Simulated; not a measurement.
# CH₅FGeO₂: trial inputs and their diagnosis

3 inputs were typed for CH₅FGeO₂. Each is run as it stands; the log then has to tell whether the result can be used.

The runs use an electronic-structure code, Gaussian basis; the settings change from run to run.

## Step 1: The geometry

The geometry comes from an earlier relaxation with PBE0-D4 in a triple-zeta def2 set; it is a stationary point, not always the lowest conformer.

SMILES `[CH3][Ge]([OH])([OH])[F]`, 10 atoms, charge 0, spin multiplicity 1.

Atoms are counted from 1 here; the program's logs count them from 0.

Bond lengths: C1–Ge2 1.916 Å, C1–H6 1.090 Å, C1–H7 1.090 Å, C1–H8 1.089 Å, Ge2–O3 1.755 Å, Ge2–O4 1.764 Å, Ge2–F5 1.742 Å, O3–H9 0.961 Å, O4–H10 0.961 Å. Angles: Ge2–C1–H6 109.3°, Ge2–C1–H7 109.4°, Ge2–C1–H8 109.8°, H6–C1–H7 109.3°, H6–C1–H8 109.5°, H7–C1–H8 109.4°, C1–Ge2–O3 109.6°, C1–Ge2–O4 115.8°, C1–Ge2–F5 110.2°, O3–Ge2–O4 108.8°, O3–Ge2–F5 108.7°, O4–Ge2–F5 103.5°, Ge2–O3–H9 112.7°, Ge2–O4–H10 111.7°.

## Step 2: Try 1

Contents of in.yaml:

```yaml
crystal:
  periodic: [false, false, false]
  atoms:
    - {symbol: C, position_ang: [-1.392869, -0.474865, -0.437528]}
    - {symbol: Ge, position_ang: [0.383394, 0.362738, 0.386281]}
    - {symbol: O, position_ang: [1.062271, -0.680762, 1.648476]}
    - {symbol: O, position_ang: [1.641595, 0.515524, -1.024514]}
    - {symbol: F, position_ang: [-0.162456, 1.888820, 0.773815]}
    - {symbol: H, position_ang: [-2.139860, -0.740734, 0.546815]}
    - {symbol: H, position_ang: [-0.999643, -1.498784, -0.920912]}
    - {symbol: H, position_ang: [-1.491955, -0.051543, -1.212702]}
    - {symbol: H, position_ang: [1.939768, -0.452795, 1.940137]}
    - {symbol: H, position_ang: [1.893221, 1.454403, -1.198569]}
basis:
  gaussian: {orbitals: def2-mTZVPP}
hamiltonian: {xc: {name: B3LYP5}, pseudopotentials: {relativity: scalar}}
relax: {f_tol: 0.001, max_steps: 3}
output: {forces: true}
```

Launch:

```sh
dft run in.yaml --threads 4 --pin off --events-out ev --progress --plain --max-ram 10444MiB
```

Log:

```text
Functional definition: B3LYP5
  name "B3LYP5"
  cite "Stephens, Devlin, Chabalowski & Frisch, J. Phys. Chem. 98, 11623 (1994) doi:10.1021/j100096a001"
  cite "Becke, Phys. Rev. A 38, 3098 (1988) doi:10.1103/PhysRevA.38.3098"
  cite "Lee, Yang & Parr, Phys. Rev. B 37, 785 (1988) doi:10.1103/PhysRevB.37.785"
  cite "Vosko, Wilk & Nusair, Can. J. Phys. 58, 1200 (1980) doi:10.1139/p80-159"
  parameter a0 = 0.2
  parameter ax = 0.72
  parameter ac = 0.81
  exchange = (1 - a0 - ax)*slater_x + ax*b88_x + a0*exact_x
  correlation = (1 - ac)*vwn5_c + ac*lyp_c
1312 factors; their error is unknown
mean field evaluation 1: about -64902.2704 eV, gradient 9.6e1 eV
mean field evaluation 2: about -64873.2097 eV, gradient 1.6e2 eV
mean field evaluation 4: about -64917.3635 eV, gradient 9.9e0 eV
mean field evaluation 8: about -64917.5407 eV, gradient 3.1e-1 eV
mean field evaluation 16: about -64917.7120 eV, gradient 1.1e-4 eV
mean field -64917.71202940 eV, -2385.6819142747 hartree, gradient 1.9e-5 eV, S^2 0.000000; 0 other end points of the search recorded, 0 dependent functions left out
the calculation of the forces begins
reference -64917.71226274 eV, -2385.6819228498 hartree; 34, 34 occupied and 118, 118 virtual orbitals, 1312 factors
relax step   1: F+E_penalty+E_count = -64917.71202940 eV  Δ(F+E_penalty+E_count) = +0.000e0 eV  max|allowed force component| = 1.281e1 eV/Å  Δτ_max = 0.0000 Å  (29 SCF iters, accepted)
these checks for a lower state are left out or cut short: starts, cluster_reference, orbital_swaps, neighbouring_geometries, increment
1312 factors; their error is unknown
mean field -64920.09980040 eV, -2385.7696632405 hartree, gradient 1.5e-5 eV, S^2 0.000000; 0 other end points of the search recorded, 0 dependent functions left out
the calculation of the forces begins
reference -64920.10003070 eV, -2385.7696717041 hartree; 34, 34 occupied and 118, 118 virtual orbitals, 1312 factors
relax step   2: F+E_penalty+E_count = -64920.09980040 eV  Δ(F+E_penalty+E_count) = -2.388e0 eV  max|allowed force component| = 1.839e0 eV/Å  Δτ_max = 0.1946 Å  (35 SCF iters, accepted)
these checks for a lower state are left out or cut short: starts, cluster_reference, orbital_swaps, neighbouring_geometries, increment
1312 factors; their error is unknown
mean field evaluation 32: about -64920.3265 eV, gradient 1.3e-5 eV
mean field -64920.32648018 eV, -2385.7779935688 hartree, gradient 1.3e-5 eV, S^2 0.000000; 0 other end points of the search recorded, 0 dependent functions left out
the calculation of the forces begins
reference -64920.32670882 eV, -2385.7780019712 hartree; 34, 34 occupied and 118, 118 virtual orbitals, 1312 factors
relax step   3: F+E_penalty+E_count = -64920.32648018 eV  Δ(F+E_penalty+E_count) = -2.267e-1 eV  max|allowed force component| = 1.328e0 eV/Å  Δτ_max = 0.1902 Å  (31 SCF iters, accepted)
Error: geometry relaxation did not converge after 3 steps: max|allowed force component| = 1.33e0 eV/Å (threshold 1.0e-3). Raise `relax.max_steps` over both its present limit and 3, loosen `relax.f_tol`, or start from a geometry closer to equilibrium. Where this run's directory can be resumed (`checkpoint.write`), a resume goes on for up to `relax.max_steps` more
```

It took 4.4 s on 4 threads of Intel Xeon 6975P-C, shared host.

**Diagnosis.** The run did not converge. The relaxation is allowed too few steps for its threshold. The start was also shaken off the relaxed geometry, so there is far to go. Fix: raise relax.max_steps.

## Step 3: Try 2

Contents of in.yaml:

```yaml
crystal:
  periodic: [false, false, false]
  atoms:
    - {symbol: C, position_ang: [-1.312335, -0.609068, -0.436100]}
    - {symbol: Ge, position_ang: [0.280848, 0.245729, 0.199297]}
    - {symbol: O, position_ang: [0.885909, -0.610193, 1.606576]}
    - {symbol: O, position_ang: [1.588132, 0.403189, -0.974432]}
    - {symbol: F, position_ang: [-0.061437, 1.892690, 0.652036]}
    - {symbol: H, position_ang: [-2.014718, -0.722609, 0.389169]}
    - {symbol: H, position_ang: [-1.062335, -1.592213, -0.834200]}
    - {symbol: H, position_ang: [-1.766543, -0.004943, -1.220516]}
    - {symbol: H, position_ang: [1.792311, -0.375923, 1.821900]}
    - {symbol: H, position_ang: [1.753067, 1.322242, -1.200631]}
basis:
  gaussian: {orbitals: def2-TZVP}
total_charge: -1
magnetization: {spin_polarized: true, initial_magnetization: 1}
hamiltonian: {xc: {name: HF}}
correlation: {method: mp2, frozen_orbitals: {C: 0}}
accuracy: high
scf: {lower_state_search: off}
output: {forces: true}
```

Same command.

Log:

```text
Functional definition: HF
  name "HF"
  cite "Fock, Z. Phys. 61, 126 (1930) doi:10.1007/BF01340294"
  parent pbe
  exchange = exact_x
  correlation = 0
these checks for a lower state are left out or cut short: starts, cluster_reference, orbital_swaps, neighbouring_geometries, increment
Error: "frozen_orbitals" has no count for Ge
```

Wall time 0.05 s (4 threads of Intel Xeon 6975P-C, shared host).

Diagnosis: The program refused the input. Frozen orbitals are typed for one element alone, and the program wants a count for each. It also asks for charge -1 and multiplicity 2, another species or state than the molecule above. Cure: leave frozen_orbitals out, or give every element a count that its core really has, and set charge and spin to those of the species named.

## Step 4: Try 3

Contents of in.yaml:

```yaml
crystal:
  periodic: [false, false, false]
  atoms:
    - {symbol: C, position_ang: [-1.349155, -0.564555, -0.427663]}
    - {symbol: Ge, position_ang: [0.286816, 0.197231, 0.207650]}
    - {symbol: O, position_ang: [0.878667, -0.654765, 1.648054]}
    - {symbol: O, position_ang: [1.602080, 0.383647, -0.981430]}
    - {symbol: F, position_ang: [-0.043717, 1.901373, 0.684035]}
    - {symbol: H, position_ang: [-2.008497, -0.725541, 0.337732]}
    - {symbol: H, position_ang: [-1.095262, -1.620709, -0.831830]}
    - {symbol: H, position_ang: [-1.720677, -0.007635, -1.155137]}
    - {symbol: H, position_ang: [1.817382, -0.378275, 1.853737]}
    - {symbol: H, position_ang: [1.677727, 1.330728, -1.206290]}
basis:
  gaussian: {orbitals: def2-TZVP, fitting: {mean_field: def2-universal-jkfit}}
hamiltonian: {xc: {name: M06-2X}}
output: {forces: true}
```

Same command.

Log:

```text
Error: YAML parse error: error: line 16 column 19: hamiltonian.xc: no functional is named "M06-2X"; the names, which are not case-sensitive, are SVWN5, SPW92, PBE, PBE0, PBEsol, revPBE, revPBE0, RPBE, rPW86-PBE, HSE06, wPBEh, LC-wPBE, HISS, HF, BLYP, B3LYP, B3LYP5, BHLYP, CAM-B3LYP, r2SCAN, r2SCANh, r2SCAN0, r2SCAN50, B97, wB97, wB97X, wB97X-V, B97M-V, wB97M-V, B2PLYP, B2GP-PLYP, PBE0-DH, PBE-QIDH
  --> <input>:16:19
   |
14 | basis:
15 |   gaussian: {orbitals: def2-TZVP, fitting: {mean_field: def2-universal-jkfit}}
16 | hamiltonian: {xc: {name: M06-2X}}
   |                   ^ hamiltonian.xc: no functional is named "M06-2X"; the names, which are not case-sensitive, are SVWN5, SPW92, PBE, PBE0, PBEsol, revPBE, revPBE0, RPBE, rPW86-PBE, HSE06, wPBEh, LC-wPBE, HISS, HF, BLYP, B3LYP, B3LYP5, BHLYP, CAM-B3LYP, r2SCAN, r2SCANh, r2SCAN0, r2SCAN50, B97, wB97, wB97X, wB97X-V, B97M-V, wB97M-V, B2PLYP, B2GP-PLYP, PBE0-DH, PBE-QIDH
17 | output: {forces: true}
   |
```

Wall time 0.05 s (4 threads of Intel Xeon 6975P-C, shared host).

**Diagnosis.** Refused before any calculation. The method's name isn't one that the program takes here. Its coordinates are also moved off the relaxed structure. Cure: name a functional that the program knows.

## Step 5: How the tries ended

```
try               level          ended                                                                                    cause    time
  1  B3LYP5/def2-mTZVPP  not converged                                the relaxation is allowed too few steps for its threshold   4.4 s
  2       MP2/def2-TZVP        refused  frozen orbitals are typed for one element alone, and the program wants a count for each  0.05 s
  3    M06-2X/def2-TZVP        refused                                  the method's name isn't one that the program takes here  0.05 s
```

1 not converged, 2 refused. A refusal costs next to no computing time.
